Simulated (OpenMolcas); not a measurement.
# Pt⁶⁺ among point charges: CASSCF and CASPT2 levels and susceptibility, part 2 of 2

Aim: the splitting of the states of Pt⁶⁺ in the field of 5 point charges, its lowest levels with spin-orbit coupling and its magnetic susceptibility.

OpenMolcas 26.06; ANO-RCC-VDZP, DKH2, active space 4 electrons in 5 orbitals (5d), orbitals: per spin and parity. Surroundings: 5 point charges of -2 e arranged as a square pyramid (C4v), 1.92 Å from the ion, with the axial distance 1.843 Å. Earlier steps stand in the parts before.

## Step 7: CASPT2: IPEA 0.25, imaginary shift 0.1 (closed shells correlated: 4f 5s 5p)

Contents of a.inp:

```
>>> COPY JOB001 $Project.JobIph
&CASPT2
Multistate=5 1 2 3 4 5
NoMult
Frozen=23
IPEA=0.25
Imaginary=0.1
MaxIter=60
WThr=0.0 0.3 0.05
PrWF=0.5
NoMix
>>> COPY JOB002 $Project.JobIph
&CASPT2
Multistate=45 1 2 3 4 5 6 7 8 9 10 11 12 13 14 15 16 17 18 19 20 21 22
23 24 25 26 27 28 29 30 31 32 33 34 35 36 37 38 39 40 41 42 43 44 45
NoMult
Frozen=23
IPEA=0.25
Imaginary=0.1
MaxIter=60
WThr=0.0 0.3 0.05
PrWF=0.5
NoMix
>>> COPY JOB003 $Project.JobIph
&CASPT2
Multistate=50 1 2 3 4 5 6 7 8 9 10 11 12 13 14 15 16 17 18 19 20 21 22
23 24 25 26 27 28 29 30 31 32 33 34 35 36 37 38 39 40 41 42 43 44 45 46
47 48 49 50
NoMult
Frozen=23
IPEA=0.25
Imaginary=0.1
MaxIter=60
WThr=0.0 0.3 0.05
PrWF=0.5
NoMix
```

The log of the run:

```text
Orbital specifications:
      -----------------------

      Symmetry species                           1
                                                 a
      Frozen orbitals                           23
      Inactive orbitals                         11
      Active orbitals                            5
      Secondary orbitals                        20
      Deleted orbitals                           0
      Number of basis functions                 59
Type of calculation                        SS-CASPT2
      Fock operator                              state-specific
      IPEA shift                                 0.25
      Real shift                                 0.00
      Imaginary shift                            0.10
      The input orbitals will be transformed to quasi-canonical
Reference energy:      -18404.2636067787
      E2 (Non-variational):      -0.2067675344
      Shift correction:          -0.0000603617
      E2 (Variational):          -0.2068278961
      Total energy:          -18404.4704346748
      Residual norm:              0.0000009635
      Reference weight:           0.96740
      Contributions to the CASPT2 correlation energy
      Active & Virtual Only:         -0.0209043431
      One Inactive Excited:          -0.0890185371
      Two Inactive Excited:          -0.0968446541
Reference energy:      -18404.2300929873
      E2 (Non-variational):      -0.2060511798
      Shift correction:          -0.0000599949
      E2 (Variational):          -0.2061111748
      Total energy:          -18404.4362041620
      Residual norm:              0.0000000265
      Reference weight:           0.96755
      Contributions to the CASPT2 correlation energy
      Active & Virtual Only:         -0.0206298914
      One Inactive Excited:          -0.0887286099
      Two Inactive Excited:          -0.0966926785
::    CASPT2 Root  1     Total energy: -18404.47043467
::    CASPT2 Root  2     Total energy: -18404.43620416
::    CASPT2 Root  3     Total energy: -18404.41346839
::    CASPT2 Root  4     Total energy: -18404.40581425
::    CASPT2 Root  5     Total energy: -18404.40581425
Orbital specifications:
      -----------------------

      Symmetry species                           1
                                                 a
      Frozen orbitals                           23
      Inactive orbitals                         11
      Active orbitals                            5
      Secondary orbitals                        20
      Deleted orbitals                           0
      Number of basis functions                 59
Type of calculation                        SS-CASPT2
      Fock operator                              state-specific
      IPEA shift                                 0.25
      Real shift                                 0.00
      Imaginary shift                            0.10
      The input orbitals will be transformed to quasi-canonical
Reference energy:      -18404.1666301250
      E2 (Non-variational):      -0.2095400086
      Shift correction:          -0.0000659319
      E2 (Variational):          -0.2096059405
      Total energy:          -18404.3762360655
      Residual norm:              0.0000004134
      Reference weight:           0.96671
      Contributions to the CASPT2 correlation energy
      Active & Virtual Only:         -0.0223322411
      One Inactive Excited:          -0.0899262375
      Two Inactive Excited:          -0.0972815300
Reference energy:      -18404.1666301250
      E2 (Non-variational):      -0.2095400128
      Shift correction:          -0.0000659319
      E2 (Variational):          -0.2096059447
      Total energy:          -18404.3762360697
      Residual norm:              0.0000004134
      Reference weight:           0.96671
      Contributions to the CASPT2 correlation energy
      Active & Virtual Only:         -0.0223322442
      One Inactive Excited:          -0.0899262386
      Two Inactive Excited:          -0.0972815300
::    CASPT2 Root  1     Total energy: -18404.37623607
::    CASPT2 Root  2     Total energy: -18404.37623607
::    CASPT2 Root  3     Total energy: -18404.37116507
::    CASPT2 Root  4     Total energy: -18404.37005388
::    CASPT2 Root  5     Total energy: -18404.36218973
::    CASPT2 Root  6     Total energy: -18404.35681081
::    CASPT2 Root  7     Total energy: -18404.35681081
::    CASPT2 Root  8     Total energy: -18404.35555025
::    CASPT2 Root  9     Total energy: -18404.35066016
::    CASPT2 Root 10     Total energy: -18404.34803176
::    CASPT2 Root 11     Total energy: -18404.34803176
::    CASPT2 Root 12     Total energy: -18404.33901777
::    CASPT2 Root 13     Total energy: -18404.33778936
::    CASPT2 Root 14     Total energy: -18404.33916906
::    CASPT2 Root 15     Total energy: -18404.33916906
::    CASPT2 Root 16     Total energy: -18404.34014324
::    CASPT2 Root 17     Total energy: -18404.32603019
::    CASPT2 Root 18     Total energy: -18404.32338820
::    CASPT2 Root 19     Total energy: -18404.32338820
::    CASPT2 Root 20     Total energy: -18404.31823882
::    CASPT2 Root 21     Total energy: -18404.31823883
::    CASPT2 Root 22     Total energy: -18404.31669124
::    CASPT2 Root 23     Total energy: -18404.31444026
::    CASPT2 Root 24     Total energy: -18404.31056768
::    CASPT2 Root 25     Total energy: -18404.31148881
::    CASPT2 Root 26     Total energy: -18404.30469892
::    CASPT2 Root 27     Total energy: -18404.30469892
::    CASPT2 Root 28     Total energy: -18404.29474947
::    CASPT2 Root 29     Total energy: -18404.28843629
::    CASPT2 Root 30     Total energy: -18404.28843629
Orbital specifications:
      -----------------------

      Symmetry species                           1
                                                 a
      Frozen orbitals                           23
      Inactive orbitals                         11
      Active orbitals                            5
      Secondary orbitals                        20
      Deleted orbitals                           0
      Number of basis functions                 59
Type of calculation                        SS-CASPT2
      Fock operator                              state-specific
      IPEA shift                                 0.25
      Real shift                                 0.00
      Imaginary shift                            0.10
      The input orbitals will be transformed to quasi-canonical
Reference energy:      -18404.1251581277
      E2 (Non-variational):      -0.2104044612
      Shift correction:          -0.0000642154
      E2 (Variational):          -0.2104686766
      Total energy:          -18404.3356268043
      Residual norm:              0.0000002336
      Reference weight:           0.96657
      Contributions to the CASPT2 correlation energy
      Active & Virtual Only:         -0.0215341797
      One Inactive Excited:          -0.0932444305
      Two Inactive Excited:          -0.0956258509
Reference energy:      -18404.1214940891
      E2 (Non-variational):      -0.2110531654
      Shift correction:          -0.0000637250
      E2 (Variational):          -0.2111168905
      Total energy:          -18404.3326109796
      Residual norm:              0.0000002634
      Reference weight:           0.96645
      Contributions to the CASPT2 correlation energy
      Active & Virtual Only:         -0.0209856816
      One Inactive Excited:          -0.0947670194
      Two Inactive Excited:          -0.0953004645
::    CASPT2 Root  1     Total energy: -18404.33562680
::    CASPT2 Root  2     Total energy: -18404.33261098
::    CASPT2 Root  3     Total energy: -18404.33261098
::    CASPT2 Root  4     Total energy: -18404.32779705
::    CASPT2 Root  5     Total energy: -18404.32428689
::    CASPT2 Root  6     Total energy: -18404.31562917
::    CASPT2 Root  7     Total energy: -18404.31562916
::    CASPT2 Root  8     Total energy: -18404.31405356
::    CASPT2 Root  9     Total energy: -18404.31339325
::    CASPT2 Root 10     Total energy: -18404.29964047
::    CASPT2 Root 11     Total energy: -18404.30133467
::    CASPT2 Root 12     Total energy: -18404.30133468
::    CASPT2 Root 13     Total energy: -18404.29927105
::    CASPT2 Root 14     Total energy: -18404.28877596
::    CASPT2 Root 15     Total energy: -18404.28668812
::    CASPT2 Root 16     Total energy: -18404.28773110
::    CASPT2 Root 17     Total energy: -18404.28073977
::    CASPT2 Root 18     Total energy: -18404.27606364
::    CASPT2 Root 19     Total energy: -18404.27606364
::    CASPT2 Root 20     Total energy: -18404.26832074
::    CASPT2 Root 21     Total energy: -18404.26832070
::    CASPT2 Root 22     Total energy: -18404.26055123
::    CASPT2 Root 23     Total energy: -18404.26185816
::    CASPT2 Root 24     Total energy: -18404.25681460
::    CASPT2 Root 25     Total energy: -18404.25681458
::    CASPT2 Root 26     Total energy: -18404.25911013
::    CASPT2 Root 27     Total energy: -18404.25922252
::    CASPT2 Root 28     Total energy: -18404.24805999
::    CASPT2 Root 29     Total energy: -18404.24272084
::    CASPT2 Root 30     Total energy: -18404.24272084
```

This run: 23 s of run time, 1 thread of Arm Neoverse V1, shared host.

SS-CASPT2: lowest energy less the reference's lowest, -0.2068 hartree; reference weights 0.960 to 0.968.

Spin-free states:

```csv
state,degeneracy,E (cm-1),free-ion L (%)
quintet,1,0,D (100)
quintet,1,7513,D (100)
quintet,1,12503,D (100)
quintet,2,14183,D (100)
triplet,2,20674,H (59)
triplet,1,21787,H (74)
triplet,1,22031,H (71)
triplet,1,23757,H (53)
triplet,2,24938,H (40)
triplet,1,25214,F (58)
triplet,1,26287,P (50)
triplet,2,26864,P (45)
triplet,1,28596,F (71)
triplet,2,28809,H (32)
triplet,1,28843,H (86)
triplet,1,29112,H (77)
singlet,1,29587,I (80)
singlet,2,30249,I (78)
singlet,1,31305,I (88)
triplet,1,31693,G (62)
singlet,1,32076,G (43)
triplet,2,32273,H (51)
triplet,2,33403,F (55)
triplet,1,33743,G (44)
```

With spin-orbit coupling:

```
E (cm-1)  Degeneracy  2S+1               g
       0           1     5                
    4880           1     5                
    8090           2     5  0.00 0.00 0.25
   10590           1     5                
   14490           1     5                
   15610           2     5  0.00 0.00 1.68
   16440           1     5                
   17290           2     5  0.00 0.00 4.58
   19530           1     5                
   19630           1     5                
   20790           1     5                
   21390           1     5                
   22410           1     3                
   22460           2     5  0.00 0.00 2.52
   22710           1     5                
   22740           1     3                
   23090           2     3  0.00 0.00 2.21
   24100           1     5                
   25140           2     5  0.00 0.00 6.15
   27570           1     5                
   28760           2     3  0.00 0.00 5.96
   30080           1     3                
   30520           1     3                
   30740           2     3  0.00 0.00 0.73
```

Powder χT (cm³ K/mol): 0.00 at 2 K, 0.00 at 5 K, 0.00 at 10 K, 0.00 at 20 K, 0.01 at 50 K, 0.02 at 100 K, 0.03 at 150 K, 0.03 at 200 K, 0.04 at 250 K, 0.05 at 300 K.

## Step 8: The methods side by side

A. CASSCF
B. SS-CASPT2, IPEA 0.25, imaginary shift 0.1 (closed shells correlated: 4f 5s 5p)

```csv
method,ground state,first state of that spin (cm-1),first gap with spin-orbit (cm-1),χT at 300 K
A,quintet,quintet 7355,4464.0,0.06
B,quintet,quintet 7513,4875.5,0.05
```

## Step 9: Results

This closing draws on all 2 parts.

| quantity | value |
| --- | --- |
| method | SS-CASPT2, IPEA 0.25, imaginary shift 0.1 (closed shells correlated: 4f 5s 5p) |
| spin-free ground state | quintet, 1-fold in its orbital part |
| first state of the same spin within the active space | quintet at 7510 cm⁻¹ |
| lowest level | 1-fold |
| next level | 4875.5 cm⁻¹ |
| χT at 300 K | 0.05 cm³ K/mol |
| effective moment at 300 K | 0.64 μB |

Cost by method:

```csv
method,time of its own steps,time with the reference
A. CASSCF,26 s,26 s
"B. SS-CASPT2, IPEA 0.25, imaginary shift 0.1, +4f 5s 5p",23 s,49 s
```

Times are of one thread on a shared host.

In words: The spin-free ground state (quintet) comes to 100 % from free-ion D terms and keeps the highest spin of the shell. χT at 300 K is 0.05, against 3.01 cm³ K/mol for the spin alone, so spin-orbit coupling lowers it. An active space of the d shell alone favours high spin; real ions in strong fields can be low spin. The field of point charges can differ much from that of real complexes. With metal d orbitals alone active, the gaps between spin states are rough; where two lie within a few thousand cm-1, their order is open. Point charges carry no covalency, so the field is a model and not that of real ligands.
